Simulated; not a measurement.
# C4H12Sn: a spread of methods and bases, part 2 of 2

Gaussian basis; the settings change from run to run.

## Step 5: RPBE/def2-SVPD

Set apart from the defaults: charge +1, multiplicity 2, restricted open-shell orbitals, atoms shaken by 0.03 Å, relativity set to scalar, high accuracy, the search for lower states set to full.

The input, in.yaml:

```yaml
crystal:
  periodic: [false, false, false]
  atoms:
    - {symbol: C, position_ang: [0.354007, -0.364531, -1.486271]}
    - {symbol: C, position_ang: [-0.471073, -0.529229, -0.197488]}
    - {symbol: C, position_ang: [-0.715446, -1.965555, 0.098107]}
    - {symbol: C, position_ang: [0.169806, 0.183497, 1.017718]}
    - {symbol: Sn, position_ang: [0.366751, 2.289611, 0.805196]}
    - {symbol: H, position_ang: [1.381862, -0.774627, -1.380830]}
    - {symbol: H, position_ang: [-0.175635, -0.857920, -2.322584]}
    - {symbol: H, position_ang: [0.462395, 0.746007, -1.709412]}
    - {symbol: H, position_ang: [-1.453307, 0.012349, -0.351711]}
    - {symbol: H, position_ang: [0.282209, -2.441872, 0.251953]}
    - {symbol: H, position_ang: [-1.256883, -2.186524, 1.024001]}
    - {symbol: H, position_ang: [-1.169415, -2.510394, -0.794740]}
    - {symbol: H, position_ang: [-0.407687, -0.027426, 1.900213]}
    - {symbol: H, position_ang: [1.205488, -0.289111, 1.217757]}
    - {symbol: H, position_ang: [0.587679, 3.029476, 2.360792]}
    - {symbol: H, position_ang: [-0.999491, 2.912570, 0.051009]}
    - {symbol: H, position_ang: [1.808417, 2.734312, -0.103846]}
basis:
  gaussian: {orbitals: def2-SVPD}
total_charge: 1
magnetization: {spin_polarized: false, initial_magnetization: 1}
hamiltonian: {xc: {name: RPBE}, pseudopotentials: {relativity: scalar}}
accuracy: high
scf: {lower_state_search: full}
```

Launch:

```console
> dft run in.yaml --threads 4 --pin off --events-out ev --progress --plain --max-ram 11315MiB
```

Standard output, cut to the lines that bear on the results:

```text
Functional definition: RPBE
  name "RPBE"
  cite "Hammer, Hansen & Nørskov, Phys. Rev. B 59, 7413 (1999) doi:10.1103/PhysRevB.59.7413"
  cite "Perdew, Burke & Ernzerhof, Phys. Rev. Lett. 77, 3865 (1996) doi:10.1103/PhysRevLett.77.3865"
[...]
4450 factors; integrals over basis functions are off by at most 3.4e-9 eV
[...]
mean field -10165.38981834 eV, -373.5711854754 hartree, gradient 1.8e-8 eV, S^2 0.750000; 17 other end points of the search recorded, 0 dependent functions left out
reference -10165.38982431 eV, -373.5711856946 hartree; 29, 28 occupied and 179, 180 virtual orbitals, 4450 factors
Total energy: -10165.38982431 eV, -373.5711856946 hartree
Relativity: scalar
```

It took 30 s on 4 threads of Intel Xeon Platinum 8488C, shared host; peak memory 1.6 GiB.

## Step 6: LC-wPBE/ANO-RCC-VTZP

The input, in.yaml:

```yaml
crystal:
  periodic: [false, false, false]
  atoms:
    - {symbol: C, position_ang: [0.344928, -0.331695, -1.487640]}
    - {symbol: C, position_ang: [-0.468723, -0.514344, -0.214815]}
    - {symbol: C, position_ang: [-0.686085, -1.995303, 0.071511]}
    - {symbol: C, position_ang: [0.186050, 0.169861, 0.981955]}
    - {symbol: Sn, position_ang: [0.413532, 2.301838, 0.794400]}
    - {symbol: H, position_ang: [1.353431, -0.738889, -1.362400]}
    - {symbol: H, position_ang: [-0.120303, -0.847750, -2.330931]}
    - {symbol: H, position_ang: [0.447192, 0.721917, -1.763246]}
    - {symbol: H, position_ang: [-1.453794, -0.056861, -0.375225]}
    - {symbol: H, position_ang: [0.271713, -2.500718, 0.231360]}
    - {symbol: H, position_ang: [-1.293640, -2.141690, 0.968011]}
    - {symbol: H, position_ang: [-1.190065, -2.491463, -0.762572]}
    - {symbol: H, position_ang: [-0.398598, -0.003359, 1.889874]}
    - {symbol: H, position_ang: [1.180509, -0.252406, 1.161777]}
    - {symbol: H, position_ang: [0.587741, 3.009775, 2.341773]}
    - {symbol: H, position_ang: [-0.976630, 2.953690, 0.037381]}
    - {symbol: H, position_ang: [1.783545, 2.717097, -0.141112]}
basis:
  gaussian: {orbitals: ANO-RCC-VTZP}
hamiltonian: {xc: {name: LC-wPBE}}
output: {forces: true}
```

The command is unchanged.

Standard output, cut to the lines that bear on the results:

```text
Functional definition: LC-wPBE
  name "LC-wPBE"
  cite "Vydrov & Scuseria, J. Chem. Phys. 125, 234109 (2006) doi:10.1063/1.2409292"
  cite "Heyd & Scuseria, J. Chem. Phys. 120, 7274 (2004) doi:10.1063/1.1668634"
  cite "Ernzerhof & Perdew, J. Chem. Phys. 109, 3313 (1998) doi:10.1063/1.476928"
  cite "Perdew, Burke & Ernzerhof, Phys. Rev. Lett. 77, 3865 (1996) doi:10.1103/PhysRevLett.77.3865"
  parent pbe
[...]
2202 factors; their error is unknown
858 factors; integrals over basis functions are off by at most 1.7e-5 eV
[...]
mean field -172403.98496845 eV, -6335.7295879723 hartree, gradient 4.0e-5 eV, S^2 0.000000; 0 other end points of the search recorded, 0 dependent functions left out
[...]
reference -172403.98496847 eV, -6335.7295879730 hartree; 43, 43 occupied and 313, 313 virtual orbitals, 2202 factors
Total energy: -172403.98496847 eV, -6335.7295879730 hartree
Relativity: scalar
[...]
Atom 7 at     0.447192     0.721917    -1.763246 Å, force    -0.015568    -0.078265     0.024227 eV/Å
Atom 8 at    -1.453794    -0.056861    -0.375225 Å, force     0.098444    -0.044440     0.012695 eV/Å
Atom 9 at     0.271713    -2.500718     0.231360 Å, force    -0.075042     0.046157    -0.013456 eV/Å
Atom 10 at    -1.293640    -2.141690     0.968011 Å, force     0.047697     0.017928    -0.070481 eV/Å
Atom 11 at    -1.190065    -2.491463    -0.762572 Å, force     0.042232     0.044388     0.069271 eV/Å
Atom 12 at    -0.398598    -0.003359     1.889874 Å, force     0.045292    -0.012194    -0.081572 eV/Å
Atom 13 at     1.180509    -0.252406     1.161777 Å, force    -0.093362     0.006589    -0.013918 eV/Å
Atom 14 at     0.587741     3.009775     2.341773 Å, force    -0.022079    -0.080279    -0.154436 eV/Å
Atom 15 at    -0.976630     2.953690     0.037381 Å, force     0.138548    -0.065513     0.078733 eV/Å
Atom 16 at     1.783545     2.717097    -0.141112 Å, force    -0.135037    -0.051842     0.094393 eV/Å
Dipole moment:    -0.034080    -0.198991    -0.003635 e Å
```

Run time: 25 s. Hardware: 4 threads of Intel Xeon Platinum 8488C, shared host; peak memory 1.9 GiB.

Largest force 0.296 eV/Å, dipole 0.97 D.

## Step 7: RPA/STO-3G

Options: charge +1, multiplicity 2, correlated electrons set to outside_noble_gas.

Changes to in.yaml since step 6:

```diff
@@ -21,4 +21,6 @@
 basis:
-  gaussian: {orbitals: ANO-RCC-VTZP}
-hamiltonian: {xc: {name: LC-wPBE}}
-output: {forces: true}
+  gaussian: {orbitals: STO-3G}
+total_charge: 1
+magnetization: {spin_polarized: true, initial_magnetization: 1}
+hamiltonian: {xc: {name: HF}}
+correlation: {method: rpa, electrons: outside_noble_gas}
```

Same command.

Standard output:

```text
Functional definition: HF
  name "HF"
  cite "Fock, Z. Phys. 61, 126 (1930) doi:10.1007/BF01340294"
  parent pbe
  exchange = exact_x
  correlation = 0
814 factors; integrals over basis functions are off by at most 5.0e-5 eV
mean field evaluation 1: about -166522.9532 eV, gradient 1.1e1 eV
mean field evaluation 2: about -166523.1453 eV, gradient 1.1e1 eV
mean field evaluation 4: about -166524.3543 eV, gradient 1.5e0 eV
mean field evaluation 8: about -166524.3974 eV, gradient 3.6e-4 eV
mean field -166524.39606001 eV, -6119.6586809157 hartree, gradient 1.9e-6 eV, S^2 0.756620; 0 other end points of the search recorded, 0 dependent functions left out
27 core orbitals not correlated, not the lowest: weight in the atoms' cores, before any rotation towards them, 0.617 or more for the frozen orbitals, at most 0.337 for the correlated occupied ones
reference -166524.39606001 eV, -6119.6586809157 hartree; 16, 15 occupied and 16, 17 virtual orbitals, 814 factors
Total energy: -166533.50859424 eV, -6119.9935603721 hartree
```

Run time: 0.75 s. Hardware: 4 threads of Intel Xeon Platinum 8488C, shared host.

⟨S²⟩ 0.757.

## Step 8: CAM-B3LYP/def2-TZVPD

Set apart from the defaults: the search for lower states set to light.

Changes to in.yaml since step 7:

```diff
@@ -21,6 +21,4 @@
 basis:
-  gaussian: {orbitals: STO-3G}
-total_charge: 1
-magnetization: {spin_polarized: true, initial_magnetization: 1}
-hamiltonian: {xc: {name: HF}}
-correlation: {method: rpa, electrons: outside_noble_gas}
+  gaussian: {orbitals: def2-TZVPD}
+hamiltonian: {xc: {name: CAM-B3LYP}}
+scf: {lower_state_search: light}
```

The command is unchanged.

Standard output, cut to the lines that bear on the results:

```text
Functional definition: CAM-B3LYP
  name "CAM-B3LYP"
  cite "Yanai, Tew & Handy, Chem. Phys. Lett. 393, 51 (2004) doi:10.1016/j.cplett.2004.06.011"
  cite "Iikura, Tsuneda, Yanai & Hirao, J. Chem. Phys. 115, 3540 (2001) doi:10.1063/1.1383587"
  cite "Becke, Phys. Rev. A 38, 3098 (1988) doi:10.1103/PhysRevA.38.3098"
  cite "Lee, Yang & Parr, Phys. Rev. B 37, 785 (1988) doi:10.1103/PhysRevB.37.785"
  cite "Vosko, Wilk & Nusair, Can. J. Phys. 58, 1200 (1980) doi:10.1139/p80-159"
[...]
  # Exact exchange under (alpha + beta erf(omega r))/r, Becke's under what is left of 1/r.
[...]
1772 factors; their error is unknown
851 factors; integrals over basis functions are off by at most 5.3e-6 eV
[...]
mean field -10173.39673622 eV, -373.8654342803 hartree, gradient 7.8e-5 eV, S^2 0.000000; 0 other end points of the search recorded, 0 dependent functions left out
reference -10173.39691895 eV, -373.8654409954 hartree; 29, 29 occupied and 283, 283 virtual orbitals, 1772 factors
Total energy: -10173.39691895 eV, -373.8654409954 hartree
```

It took 5.5 s on 4 threads of Intel Xeon Platinum 8488C, shared host; peak memory 1.1 GiB.

## Step 9: wB97X-V/STO-3G

Set apart from the defaults: atoms shaken by 0.03 Å, the search for lower states set to full.

The input, in.yaml:

```yaml
crystal:
  periodic: [false, false, false]
  atoms:
    - {symbol: C, position_ang: [0.309990, -0.355132, -1.433393]}
    - {symbol: C, position_ang: [-0.459527, -0.442702, -0.259678]}
    - {symbol: C, position_ang: [-0.737281, -1.952639, 0.051363]}
    - {symbol: C, position_ang: [0.175504, 0.200294, 0.945035]}
    - {symbol: Sn, position_ang: [0.373128, 2.302754, 0.799647]}
    - {symbol: H, position_ang: [1.368970, -0.721630, -1.339757]}
    - {symbol: H, position_ang: [-0.146596, -0.830834, -2.319945]}
    - {symbol: H, position_ang: [0.426054, 0.721221, -1.727405]}
    - {symbol: H, position_ang: [-1.383384, -0.095917, -0.359940]}
    - {symbol: H, position_ang: [0.276402, -2.510147, 0.241405]}
    - {symbol: H, position_ang: [-1.239047, -2.159449, 0.993357]}
    - {symbol: H, position_ang: [-1.164759, -2.468686, -0.786447]}
    - {symbol: H, position_ang: [-0.424968, 0.019655, 1.853687]}
    - {symbol: H, position_ang: [1.230830, -0.228174, 1.133329]}
    - {symbol: H, position_ang: [0.595748, 3.006082, 2.294627]}
    - {symbol: H, position_ang: [-1.000864, 2.937890, 0.045789]}
    - {symbol: H, position_ang: [1.754007, 2.711208, -0.151126]}
basis:
  gaussian: {orbitals: STO-3G}
hamiltonian: {xc: {name: wB97X-V}}
scf: {lower_state_search: full}
```

The command is unchanged.

Standard output, cut to the lines that bear on the results:

```text
Functional definition: wB97X-V
  name "wB97X-V"
  cite "Mardirossian & Head-Gordon, Phys. Chem. Chem. Phys. 16, 9904 (2014) doi:10.1039/C3CP54374A"
  cite "Becke, J. Chem. Phys. 107, 8554 (1997) doi:10.1063/1.475007"
  cite "Vydrov & Van Voorhis, J. Chem. Phys. 133, 244103 (2010) doi:10.1063/1.3521275"
[...]
      + integral(e_c_pw_opposite_spin*poly(b97_u_opposite, cos0, cos1)) + vv10(b, c)
818 factors; integrals over basis functions are off by at most 3.9e-5 eV
251 factors; integrals over basis functions are off by at most 1.5e-6 eV
[...]
mean field -166609.21792321 eV, -6122.7758268941 hartree, gradient 3.4e-5 eV, S^2 0.000000; 0 other end points of the search recorded, 0 dependent functions left out
reference -166609.21792172 eV, -6122.7758268392 hartree; 43, 43 occupied and 16, 16 virtual orbitals, 818 factors
Total energy: -166609.21792172 eV, -6122.7758268392 hartree
```

Run time: 2.8 s. Hardware: 4 threads of Intel Xeon Platinum 8488C, shared host; peak memory 0.29 GiB.

## Step 10: The runs in one table

| level | charge | multiplicity | geometry | functions | energy (eV) | time |
| --- | --- | --- | --- | --- | --- | --- |
| r2SCAN/x2c-TZVPPall | 0 | 1 | relaxed | 352 | -172419.795 | 39 s |
| PBE-QIDH/def2-SVPD | 0 | 1 | shaken | 208 | -10142.926 | 40 s |
| MP2/STO-3G | 0 | 1 | relaxed | 59 | -166537.474 | 0.95 s |
| RPBE/def2-SVPD | 1 | 2 | shaken | 208 | -10165.390 | 30 s |
| LC-wPBE/ANO-RCC-VTZP | 0 | 1 | relaxed | 356 | -172403.985 | 25 s |
| RPA/STO-3G | 1 | 2 | relaxed | 59 | -166533.509 | 0.75 s |
| CAM-B3LYP/def2-TZVPD | 0 | 1 | relaxed | 312 | -10173.397 | 5.5 s |
| wB97X-V/STO-3G | 0 | 1 | shaken | 59 | -166609.218 | 2.8 s |

## Step 11: Summary of results

What follows sums up all 2 parts.

| quantity | value |
| --- | --- |
| runs | 8 |
| quickest | RPA/STO-3G, 0.75 s |
| slowest | PBE-QIDH/def2-SVPD, 40 s |
| spread of total energies, same state and geometry | 162246.4 eV |
| dipole, same state and geometry | 0.15 to 1.10 D |

What this shows: PBE-QIDH/def2-SVPD took 53 times as long as RPA/STO-3G. The jobs differ in tasks and options as well as level. The totals spread over 162246 eV; they can't be compared across methods or bases. Some of these runs are scalar-relativistic and others not, which shifts the totals of all-electron atoms past neon by several eV an atom and more; core potentials, where a basis has them, take the core out of the total altogether. At the PBE0-D4/def2-TZVP geometry and in the same state, the sound runs without point charges leave forces up to 2.06 eV/Å (MP2/STO-3G), against 23.5 eV/Å where the atoms were moved.
